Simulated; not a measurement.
**La2O3 (P-62m): cell relaxations under several functionals in Python**

Wanted for La2O3 (P-62m): cell relaxations under several functionals.

Computed with an electronic-structure code through its Python package. The levels of theory stand in the script.

## 1. The structure

The structure is hexagonal, space group P-62m (No. 189). The conventional cell has a = 6.267 Å, b = 6.267 Å, c = 3.300 Å, α = 90.00°, β = 90.00°, γ = 120.00°. Around La (site symmetry -6) lie 6 O at 2.45 Å. O (site symmetry m2m) has 4 La at 2.45 Å as nearest neighbours.

No structure file is read: the coordinates are typed or built in the script.

## 2. Script

File la2o3.py:

```python
"""Relaxed cell of La2O3 under several functionals."""

import dft as az
import numpy as np

def edges_and_angles(cell):
    cell = np.asarray(cell)
    a, b, c = np.linalg.norm(cell, axis=1)
    cosines = cell[1] @ cell[2] / (b * c), cell[0] @ cell[2] / (a * c), cell[0] @ cell[1] / (a * b)
    return (a, b, c, *np.degrees(np.arccos(cosines)))


def main() -> None:
    crystal = (
        az.Lattice.of([6.26678, 0.0, 0.0], [-3.13339, 5.42719, 0.0], [0.0, 0.0, 3.29977])
        .atom("La", [1 / 3, 2 / 3, 0.5])
        .atom("La", [2 / 3, 1 / 3, 0.5])
        .atom("O", [0.49199, 0.49199, 0.0])
        .atom("O", [0.0, 0.50801, 0.0])
        .atom("O", [0.50801, 0.0, 0.0])
    )

    base = (
        crystal.calculation()
        .basis(450)
        .kpoints(3, 3, 6)
        .occupations("fixed")
        .relax(cell=True, force_tolerance=0.05)
    )

    levels = [("lda", "none"), ("pbesol", "none"), ("pbesol", "d3bj")]
    print("level            a       b       c    alpha   beta  gamma  V/atom  steps")
    for name, dispersion in levels:
        seen = []
        run = base.functional(name, dispersion=dispersion).session().plan()
        result = run.execute(on_event=lambda e: seen.append(e) if e["event"] == "relax_step" else None)
        cell = result.lattice.cell_ang
        label = name if dispersion == "none" else f"{name}+{dispersion}"
        print("{:13s} {:7.4f} {:7.4f} {:7.4f} {:6.2f} {:6.2f} {:6.2f}".format(label, *edges_and_angles(cell)), f"{abs(np.linalg.det(cell)) / len(result.lattice.sites):7.3f} {len(seen):5d}")


if __name__ == "__main__":
    main()
```

## 3. Running it

Launch:

```sh
$ python la2o3.py
```

Output:

```text
level            a       b       c    alpha   beta  gamma  V/atom  steps
lda            6.2539  6.2539  3.2311  90.00  90.00 120.00  21.888     8
pbesol         6.3026  6.3026  3.2523  90.00  90.00 120.00  22.376     6
pbesol+d3bj    6.2572  6.2572  3.2449  90.00  90.00 120.00  22.005     6
```

It took 61 s on 1 thread of Arm Neoverse V2, shared host; peak memory 0.43 GiB.

## 4. Run by run

From the records of these 3 runs:

```
run  functional  dispersion  energy (eV/atom)  final volume (Å³/atom)  pressure (GPa)  gap on the mesh (eV)  SCF cycles in all  CPU time (s)
  1         lda        none        -2765.3065                   21.89            0.00                  1.20                 53            23
  2      pbesol        none        -2802.6987                   22.38            0.00                  1.39                 44            19
  3      pbesol        d3bj        -2802.9000                   22.00           -0.03                  1.31                 42            18
```

Totals hang on method, basis and potentials, so only like runs compare.

## 5. How the relaxation of run 1 went

The steps of the relaxation:

```csv
step,energy from step 1 (eV/cell),largest force component (eV/Å),pressure (GPa),volume (Å³)
1,0.0000,0.0731,-3.25,112.23
2,0.0276,0.0187,4.26,106.49
3,-0.0552,0.0325,-0.09,109.53
4,-0.0560,0.0230,0.07,109.40
5,-0.0566,0.0017,0.00,109.48
6,-0.0549,0.0017,-0.04,109.48
7,-0.0549,0.0001,0.00,109.44
8,-0.0549,0.0001,0.00,109.44
```

Step 1 is the start. Steps 6, 8 each repeat the geometry before them on a plane-wave basis chosen anew, so the energy can jump there without any move. Step 2 was tried and not accepted.

|  | before | after | change |
| --- | --- | --- | --- |
| a (Å) | 6.267 | 6.254 | -0.2 % |
| b (Å) | 6.267 | 6.254 | -0.2 % |
| c (Å) | 3.300 | 3.231 | -2.1 % |
| volume (Å³/atom) | 22.45 | 21.89 | -2.5 % |
| shortest distance (Å) | 2.449 | 2.423 | -1.1 % |
| space group (0.01 Å) | P-62m | P6/mmm | changed |

## 6. Path of the relaxation of run 3

Relaxation path:

| step | E - E(step 1) (eV/cell) | largest force component (eV/Å) | pressure (GPa) | volume (Å³) |
| --- | --- | --- | --- | --- |
| 1 | 0.0000 | 0.0610 | -2.58 | 112.23 |
| 2 | 0.0628 | 0.0111 | 4.06 | 107.35 |
| 3 | -0.0356 | 0.0294 | -0.06 | 110.04 |
| 4 | -0.0362 | 0.0220 | 0.07 | 109.94 |
| 5 | -0.0369 | 0.0019 | 0.00 | 110.02 |
| 6 | -0.0360 | 0.0019 | -0.03 | 110.02 |

Step 1 is the start. Step 6 repeats the geometry before it on a plane-wave basis chosen anew for that cell, so its energy need not be comparable with the rows above. Step 2 was tried and not accepted.

|  | before | after | change |
| --- | --- | --- | --- |
| a (Å) | 6.267 | 6.257 | -0.2 % |
| b (Å) | 6.267 | 6.257 | -0.2 % |
| c (Å) | 3.300 | 3.245 | -1.7 % |
| volume (Å³/atom) | 22.45 | 22.00 | -2.0 % |
| shortest distance (Å) | 2.449 | 2.428 | -0.9 % |
| space group (0.01 Å) | P-62m | P6/mmm | changed |

Forces and stress were held to the start's 12 operations: a distortion of lower symmetry was not tested.

## 7. What came out

| quantity | value |
| --- | --- |
| runs compared | 3 |
| relaxed volume | 21.89 (lda) to 22.38 Å³/atom (pbesol) |
| gap on the mesh | 1.20 (run 1) to 1.39 eV (run 2) |

What this shows: From smallest to largest: LDA (21.89 Å³ an atom, -2.5 % against the start), PBEsol+D3BJ (22.00 Å³ an atom, -2.0 % against the start) and PBEsol (22.38 Å³ an atom, -0.3 % against the start). The spread is 2.2 % in volume. In run 1, the volume shrank by 2.5 % over 4 moves, and within 0.02 Å the space group became P6/mmm. In run 3, over 3 moves the cell shrank by 2.0 % in volume, and within 0.02 Å the space group became P6/mmm. The cell relaxed to the group P6/mmm; tensors and edges are in the axes of the typed cell. This cell is a computed structure, which may not be the phase found in nature.
